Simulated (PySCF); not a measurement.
**H₂: electronic excitations at several levels of theory**

How much do the electronic excitations of H₂ (`[H][H]`) depend on the level of theory, and what does each level cost?

Programs: PySCF 2.14.0, with density-fitted response routines of our own. Each step states its level of theory. These are calculated values for one molecule in the gas phase, unless marked as measured. Atoms count from 0, in the outputs and in this text.

**Experimental background.**

H₂ is two protons held by a single σ bond made of one electron pair, and its light nuclei make zero-point motion and isotopic mass matter in almost every measured energy. Coulomb explosion imaging of a supersonic jet gives an equilibrium distance of 1.34 a.u., from a Morse fit to the measured potential [9]. This is unusually short against the accepted value of about 1.4 a.u. and is a poor test of a calculated bond length.

The strength of the bond has been measured very precisely in D₂. Laser spectroscopy of a supersonic beam gives an adiabatic ionization energy of 124745.39374 ± 0.00003 cm⁻¹ between rovibrational ground levels, and a thermochemical cycle then gives D₀ = 36748.36228 ± 0.00003 cm⁻¹ for the centroid of the N = 0 level [5]. The static well depth of D₂ is greater than D₀ by the zero-point energy, roughly 0.19 eV. The static adiabatic ionization energy lies above the measured one by roughly 0.09 eV, because the ion is more weakly bound and has less zero-point energy.

Rotation of H₂ appears in the Raman spectrum of para-enriched gas at about 3 bar and room temperature, with lines at 355 (J = 0→2), 586 (1→3), 812 (2→4) and 1032 cm⁻¹ (3→5) [6]. High in the ground-state well, the v = 11 levels of H₂ with J = 1, 3, 4 and 5 lie at 32937.7554 ± 0.0016, 33186.4791 ± 0.0016, 33380.1025 ± 0.0033 and 33615.5371 ± 0.0018 cm⁻¹ above v = 0, J = 0; they were extracted from two-photon EF–X transitions using known EF level energies [7]. They test the anharmonic part of the potential, not a harmonic frequency.

Electronic excitation weakens the bond. In VUV absorption of D₂, the B state has its v = 0 and v = 1 levels (J = 0) at 90633.47 and 91575.79 cm⁻¹ above the ground level, each ± 0.03 cm⁻¹ [4], a much smaller vibrational spacing than in the ground state. The C ¹Πᵤ⁻ level with v = 0, J = 1 lies at 99424.672 ± 0.006 cm⁻¹, an earlier laser value quoted in [4]. The Q(1) line of the D–X (0,0) band of D₂ is at 113162.66 ± 0.06 cm⁻¹ [8].

Electron energy loss shows broader envelopes. Fits averaged over beam energies of 14–25 keV put the main excitation peak at 12.67 ± 0.02 eV in H₂ and 12.80 ± 0.04 eV in D₂, for gas at about 30 K [2]. A fit with three excitation peaks at 18.6 keV, on gas with 96 % D₂, gives 11.793 ± 0.020, 12.730 ± 0.005 and 14.875 ± 0.011 eV [3]. The two D₂ values near 12.8 eV are not the same quantity: the first is the only excitation peak in its fit, the second is one of three.

The closed shell interacts only weakly with rare gases. At room temperature, the second virial coefficient of the deuteron shielding of dilute D₂, after subtraction of an estimated bulk susceptibility term, is −0.55 ± 0.20 in He, 0.27 ± 0.09 in Ne and −3.78 ± 0.62 ppm mL/mol in Ar [1]. The Ne value is a small difference of two large terms and is opposite in sign to the calculated −0.38 ppm mL/mol, so its sign is not secure.

Sources

[1] "Weak intermolecular interactions in gas-phase NMR" (2011, arXiv:1107.5261)
[2] "Electron scattering on hydrogen and deuterium molecules at 14-25 keV by the "Troitsk nu-mass" experiment" (2016, arXiv:1603.04243)
[3] "Precision measurement of the electron energy-loss function in tritium and deuterium gas for the KATRIN experiment" (2021, arXiv:2105.06930)
[4] "VUV Fourier-transform absorption study of the Lyman and Werner bands in D2" (2012, arXiv:1204.3024)
[5] "Improved Ionization and Dissociation Energies of the Deuterium Molecule" (2022, arXiv:2202.00532)
[6] "Reconversion of Parahydrogen Gas in Surfactant-Coated Glass NMR Tubes" (2023, doi:10.3390/molecules28052329)
[7] "Precision measurements and test of molecular theory in highly excited vibrational states of H2 (v = 11)" (2016, doi:10.1007/s00340-016-6570-1)
[8] "VUV Spectroscopic Study of the D^1\Pi State of Molecular Deuterium" (2013, arXiv:1301.0415)
[9] "Determination of the He-He, Ne-Ne, Ar-Ar, and H$_{2}$ interaction potential by wave function imaging" (2018, arXiv:1802.02787)

This is context; the session makes no direct comparison.

## (1) The molecule as given

2 atoms, charge 0, multiplicity 1; geometry from: GFN2-xTB.

Bonds of the start (Å): H0–H1 0.78.

## (2) Geometry optimisation at PBE0-D3(BJ)/def2-TZVP

What the job is given:

```
{"job": {"xc": "PBE0", "basis": "def2-TZVP", "d3": "d3bj", "grid": 2, "kind": "geom"}, "charge": 0, "multiplicity": 1}
H      0.000000     0.000000     0.000000
H      0.000000     0.000000     0.776690
```

What it wrote:

```text
step   0  E = -1.16771518  max force = 0.019498
step   1  E = -1.16420814  max force = 0.064612
step   2  E = -1.16799347  max force = 0.015717
step   3  E = -1.16829505  max force = 0.001437
step   4  E = -1.16829785  max force = 0.000094
optimisation converged
```

Run time: 1.5 s. Hardware: 1 thread of Intel Xeon Platinum 8488C (Sapphire Rapids), shared host.

Along the way: (the energy doesn't fall at every step)

| step | energy from step 0 (eV) | largest force component (eV/Å) |
| --- | --- | --- |
| 0 | 0.0000 | 1.0026 |
| 1 | 0.0954 | 3.3225 |
| 2 | -0.0076 | 0.8082 |
| 3 | -0.0158 | 0.0739 |
| 4 | -0.0159 | 0.0048 |

The bond:

| bond | before (Å) | after (Å) | change (Å) |
| --- | --- | --- | --- |
| H0–H1 | 0.777 | 0.746 | -0.030 |

The end geometry stands in the next job.

| at the end point | value |
| --- | --- |
| point group (found at 0.08 Å tolerance) | D∞h |
| rotational constants (GHz, main isotopes) | 1801.2, 1801.2 |
| dipole moment (D) | 0.00 |

## (3) TDDFT and polarisability: CAM-B3LYP/aug-cc-pVTZ

What the job is given:

```
{"job": {"kind": "uv", "xc": "CAM-B3LYP", "basis": "aug-cc-pVTZ", "nstates": 14, "ntriplets": 2}, "charge": 0, "multiplicity": 1}
H      0.000000    -0.000000     0.015246
H     -0.000000     0.000000     0.761444
```

Level: TDDFT CAM-B3LYP/aug-cc-pVTZ, vertical, gas phase, core orbitals frozen in the response.

What it wrote:

```text
coarse grid: 1240 points
cycle   1  E = -1.1708039106  dE = -2.586e-01  |g| = 1.314e-02  |ddm| = 2.147e+00
cycle   2  E = -1.1708512233  dE = -4.731e-05  |g| = 1.144e-03  |ddm| = 8.719e-02
cycle   3  E = -1.1708518569  dE = -6.336e-07  |g| = 1.684e-04  |ddm| = 2.653e-03
final grid: 10744 points
cycle   4  E = -1.1716284494  dE = -3.972e-06  |g| = 3.696e-04  |ddm| = 6.946e-03
cycle   5  E = -1.1716284712  dE = -2.175e-08  |g| = 3.141e-05  |ddm| = 1.885e-03
cycle   6  E = -1.1716284713  dE = -1.418e-10  |g| = 1.874e-06  |ddm| = 5.463e-05
converged SCF energy = -1.1716284713

Static polarisability (au): isotropic 5.626, principal 4.995 4.995 6.887

Singlet excitations
state   eV       nm        f      main configurations
  1  11.5907    107.0   0.20761   H->L 0.96
  2  11.8282    104.8   0.00000   H->L+1 1.00
  3  13.7211     90.4   0.37149   H->L+3 0.98
  4  13.7211     90.4   0.37149   H->L+4 0.98
  5  14.5532     85.2   0.25050   H->L+2 0.96
  6  16.6261     74.6   0.00000   H->L+5 0.97
  7  16.7382     74.1   0.00000   H->L+6 1.00
  8  16.7382     74.1   0.00000   H->L+7 1.00
  9  20.1706     61.5   0.00000   H->L+8 0.97
 10  20.4219     60.7   0.10663   H->L+9 0.99
 11  27.2935     45.4   0.00000   H->L+11 1.00
 12  27.2936     45.4   0.00000   H->L+12 1.00
 13  27.5175     45.1   0.07949   H->L+10 0.99
 14  30.7971     40.3   0.00000   H->L+14 0.89, H->L+13 0.11

Triplet excitations (Tamm-Dancoff, eV): 10.0565 11.2615
```

Wall time 0.4 s (1 thread of Intel Xeon Platinum 8488C (Sapphire Rapids), shared host).

The orbitals next to the gap, with their largest atomic shares:

| orbital | eV | atoms |
| --- | --- | --- |
| HOMO | -13.59 | H0 50 %, H1 50 % |
| LUMO | 0.94 | H0 50 %, H1 50 % |
| LUMO+1 | 0.98 | H1 50 %, H0 50 % |
| LUMO+2 | 3.75 | H1 50 %, H0 50 % |

With each of the 14 states as a Gaussian band of 0.4 eV half-width at 1/e, the curve within the window shown has maxima at 107 nm (ε 8,400) L/(mol cm). Beyond the last state computed it falls off for lack of states. The curve at chosen wavelengths:

nm, ε (L/mol/cm) and a bar:
```
      100        143 
      101        448 #
      102       1146 ####
      103       2417 ########
      104       4241 ###############
      105       6258 ######################
      106       7837 ############################
      107       8406 ##############################
      108       7787 ############################
      109       6280 ######################
      110       4443 ################
      111       2777 ##########
      112       1544 #####
```

Ground-state properties from the same run:

| property | computed |
| --- | --- |
| dipole moment (D) | 0.00 |
| polarisability (Å³) | 0.83 |
| HOMO–LUMO gap (eV) | 14.53 |
| −ε(HOMO) (eV) | 13.59 |

## (4) Ultraviolet spectrum: PBE0/aug-cc-pVTZ

What the job is given:

```
{"job": {"kind": "uv", "xc": "PBE0", "basis": "aug-cc-pVTZ", "nstates": 14, "ntriplets": 2}, "charge": 0, "multiplicity": 1}
H      0.000000    -0.000000     0.015246
H     -0.000000     0.000000     0.761444
```

With the program's defaults for keys left out, this is: TDDFT PBE0/aug-cc-pVTZ, vertical, gas phase, core orbitals frozen in the response.

What it wrote:

```text
coarse grid: 1240 points
cycle   1  E = -1.1672716141  dE = -2.327e-01  |g| = 2.598e-02  |ddm| = 2.120e+00
cycle   2  E = -1.1675026650  dE = -2.311e-04  |g| = 3.957e-03  |ddm| = 1.503e-01
cycle   3  E = -1.1675087377  dE = -6.073e-06  |g| = 1.149e-04  |ddm| = 1.603e-02
final grid: 10744 points
cycle   4  E = -1.1685153543  dE = -4.622e-06  |g| = 3.824e-04  |ddm| = 6.801e-03
cycle   5  E = -1.1685154067  dE = -5.246e-08  |g| = 6.240e-05  |ddm| = 2.254e-03
cycle   6  E = -1.1685154079  dE = -1.200e-09  |g| = 3.558e-06  |ddm| = 2.321e-04
cycle   7  E = -1.1685154079  dE = -4.907e-12  |g| = 1.028e-07  |ddm| = 1.647e-05
converged SCF energy = -1.1685154079

Static polarisability (au): isotropic 5.539, principal 4.918 4.918 6.780

Singlet excitations
state   eV       nm        f      main configurations
  1  11.5630    107.2   0.18308   H->L 1.00
  2  11.7648    105.4   0.00000   H->L+1 1.00
  3  13.8311     89.6   0.36911   H->L+4 0.88, H->L+3 0.12
  4  13.8311     89.6   0.36911   H->L+3 0.88, H->L+4 0.12
  5  14.4398     85.9   0.27063   H->L+2 0.99
  6  16.6770     74.3   0.00000   H->L+5 0.97
  7  16.8259     73.7   0.00000   H->L+6 0.99
  8  16.8259     73.7   0.00000   H->L+7 0.99
  9  20.1504     61.5   0.00000   H->L+8 0.97
 10  20.3837     60.8   0.11189   H->L+9 0.98
 11  27.0726     45.8   0.00000   H->L+11 1.00
 12  27.0726     45.8   0.00000   H->L+12 1.00
 13  27.5229     45.0   0.07895   H->L+10 0.98
 14  30.6095     40.5   0.00000   H->L+16 0.86, H->L+15 0.14

Triplet excitations (Tamm-Dancoff, eV): 10.0070 11.1532
```

It took 0.3 s on 1 thread of Intel Xeon Platinum 8488C (Sapphire Rapids), shared host.

This run: HOMO -11.97 eV, LUMO 0.70 eV; lowest singlet 11.56 eV.

## (5) Ultraviolet spectrum: wB97X-D/aug-cc-pVTZ

What the job is given:

```
{"job": {"kind": "uv", "xc": "wB97X-D", "basis": "aug-cc-pVTZ", "nstates": 14, "ntriplets": 2}, "charge": 0, "multiplicity": 1}
H      0.000000    -0.000000     0.015246
H     -0.000000     0.000000     0.761444
```

With the program's defaults for keys left out, this is: TDDFT wB97X-D/aug-cc-pVTZ, vertical, gas phase, core orbitals frozen in the response.

What it wrote:

```text
coarse grid: 1240 points
cycle   1  E = -1.1758546616  dE = -2.690e-01  |g| = 1.539e-02  |ddm| = 2.108e+00
cycle   2  E = -1.1759206871  dE = -6.603e-05  |g| = 2.652e-03  |ddm| = 7.510e-02
cycle   3  E = -1.1759242076  dE = -3.520e-06  |g| = 2.829e-04  |ddm| = 1.051e-02
final grid: 10744 points
cycle   4  E = -1.1766818447  dE = -7.429e-06  |g| = 6.145e-04  |ddm| = 1.335e-02
cycle   5  E = -1.1766819540  dE = -1.092e-07  |g| = 9.697e-05  |ddm| = 3.007e-03
cycle   6  E = -1.1766819577  dE = -3.746e-09  |g| = 6.267e-06  |ddm| = 5.322e-04
cycle   7  E = -1.1766819577  dE = -1.616e-11  |g| = 2.274e-07  |ddm| = 2.425e-05
converged SCF energy = -1.1766819577

Static polarisability (au): isotropic 5.551, principal 4.924 4.924 6.806

Singlet excitations
state   eV       nm        f      main configurations
  1  11.5128    107.7   0.17937   H->L 0.94
  2  11.6764    106.2   0.00000   H->L+1 1.00
  3  13.7357     90.3   0.36386   H->L+3 0.98
  4  13.7357     90.3   0.36386   H->L+4 0.98
  5  14.3711     86.3   0.27504   H->L+2 0.94
  6  16.7205     74.2   0.00000   H->L+5 0.98
  7  16.8656     73.5   0.00000   H->L+7 0.52, H->L+6 0.47
  8  16.8656     73.5   0.00000   H->L+6 0.52, H->L+7 0.47
  9  19.8572     62.4   0.00000   H->L+9 0.98
 10  20.3389     61.0   0.10562   H->L+8 0.99
 11  26.6731     46.5   0.00000   H->L+12 1.00
 12  26.6731     46.5   0.00000   H->L+11 1.00
 13  27.4027     45.2   0.08273   H->L+10 0.98
 14  30.0558     41.3   0.00000   H->L+16 0.99

Triplet excitations (Tamm-Dancoff, eV): 10.4186 10.9804
```

Wall time 0.4 s (1 thread of Intel Xeon Platinum 8488C (Sapphire Rapids), shared host).

Key values: HOMO -14.04 eV, LUMO 1.49 eV; lowest singlet 11.51 eV.

## (6) TDDFT and polarisability: PBE/aug-cc-pVTZ

What the job is given:

```
{"job": {"kind": "uv", "xc": "PBE", "basis": "aug-cc-pVTZ", "nstates": 14, "ntriplets": 2}, "charge": 0, "multiplicity": 1}
H      0.000000    -0.000000     0.015246
H     -0.000000     0.000000     0.761444
```

Method: TDDFT PBE/aug-cc-pVTZ, vertical, gas phase, core orbitals frozen in the response.

What it wrote:

```text
coarse grid: 1240 points
cycle   1  E = -1.1635283878  dE = -2.016e-01  |g| = 5.768e-02  |ddm| = 2.308e+00
cycle   2  E = -1.1647342824  dE = -1.206e-03  |g| = 2.014e-02  |ddm| = 3.795e-01
cycle   3  E = -1.1649091375  dE = -1.749e-04  |g| = 1.951e-04  |ddm| = 8.772e-02
cycle   4  E = -1.1649091519  dE = -1.434e-08  |g| = 4.693e-06  |ddm| = 1.239e-03
final grid: 10744 points
cycle   5  E = -1.1661720916  dE = -7.814e-06  |g| = 8.464e-04  |ddm| = 9.863e-03
cycle   6  E = -1.1661723668  dE = -2.752e-07  |g| = 2.998e-04  |ddm| = 5.594e-03
cycle   7  E = -1.1661724049  dE = -3.805e-08  |g| = 4.462e-06  |ddm| = 1.303e-03
cycle   8  E = -1.1661724049  dE = -4.674e-12  |g| = 6.607e-08  |ddm| = 2.103e-05
converged SCF energy = -1.1661724049

Static polarisability (au): isotropic 5.714, principal 5.077 5.077 6.988

Singlet excitations
state   eV       nm        f      main configurations
  1  10.9202    113.5   0.14655   H->L 0.94
  2  11.0969    111.7   0.00000   H->L+1 0.99
  3  13.5068     91.8   0.36419   H->L+4 0.98
  4  13.5068     91.8   0.36419   H->L+3 0.98
  5  13.9409     88.9   0.28678   H->L+2 0.92
  6  16.1012     77.0   0.00000   H->L+5 0.95
  7  16.2435     76.3   0.00000   H->L+7 1.00
  8  16.2435     76.3   0.00000   H->L+6 1.00
  9  19.8984     62.3   0.12344   H->L+9 0.94
 10  19.9003     62.3   0.00000   H->L+8 0.94
 11  26.7592     46.3   0.00000   H->L+11 1.00
 12  26.7592     46.3   0.00000   H->L+12 1.00
 13  27.1793     45.6   0.08587   H->L+10 0.95
 14  30.1839     41.1   0.00000   H->L+15 0.97

Triplet excitations (Tamm-Dancoff, eV): 9.7564 10.5501
```

Run time: 0.4 s. Hardware: 1 thread of Intel Xeon Platinum 8488C (Sapphire Rapids), shared host.

Key values: HOMO -10.35 eV, LUMO 0.27 eV; lowest singlet 10.92 eV.

## (7) Comparing the runs: electronic excitations

Excitations and ground-state properties, with basis size and wall time:

| run | lowest singlet (eV) | brightest (eV) | f | gap (eV) | α (Å³) | μ (D) | functions | time |
| --- | --- | --- | --- | --- | --- | --- | --- | --- |
| CAM-B3LYP/aug-cc-pVTZ | 11.59 | 13.72 | 0.371 | 14.53 | 0.83 | 0.00 | 46 | 0.4 s |
| PBE0/aug-cc-pVTZ | 11.56 | 13.83 | 0.369 | 12.67 | 0.82 | 0.00 | 46 | 0.3 s |
| wB97X-D/aug-cc-pVTZ | 11.51 | 13.74 | 0.364 | 15.53 | 0.82 | 0.00 | 46 | 0.4 s |
| PBE/aug-cc-pVTZ | 10.92 | 13.51 | 0.364 | 10.62 | 0.85 | 0.00 | 46 | 0.4 s |

## (8) What came out

```
                                quantity                         value
                             point group                           D∞h
    rotational constants (main isotopes)          1801.17, 1801.17 GHz
  lowest singlet (CAM-B3LYP/aug-cc-pVTZ)  11.59 eV (107 nm), f = 0.208
brightest single state of those computed  state 3, 13.72 eV, f = 0.371
                          lowest triplet                      10.06 eV
             range of the lowest singlet             10.92 to 11.59 eV
```

Single values in the summary come from the first run of each kind that ended normally (CAM-B3LYP/aug-cc-pVTZ), which need not be the best level. Relaxing lowered the energy by 0.016 eV in 4 steps; the close pair that moved most is H0–H1, from 0.777 to 0.746 Å. The lowest singlet, at 11.59 eV, is HOMO→LUMO 0.96 and is bright; of the 14 states computed, the strongest absorption comes from states 3 to 4 together at 13.72 eV. The lowest triplet lies 1.53 eV below the lowest singlet (triplets in Tamm-Dancoff, singlets in full TDDFT). States above −ε(HOMO) lie where TDDFT describes them poorly and they hang on the basis; the brightest is among them. The lowest singlet runs from 10.92 eV (PBE/aug-cc-pVTZ) to 11.59 eV (CAM-B3LYP/aug-cc-pVTZ), while the orbital gap spans 10.62 to 15.53 eV: the excitation energy moves far less from run to run than the orbital gap does. The lowest state need not be the same one in every run.
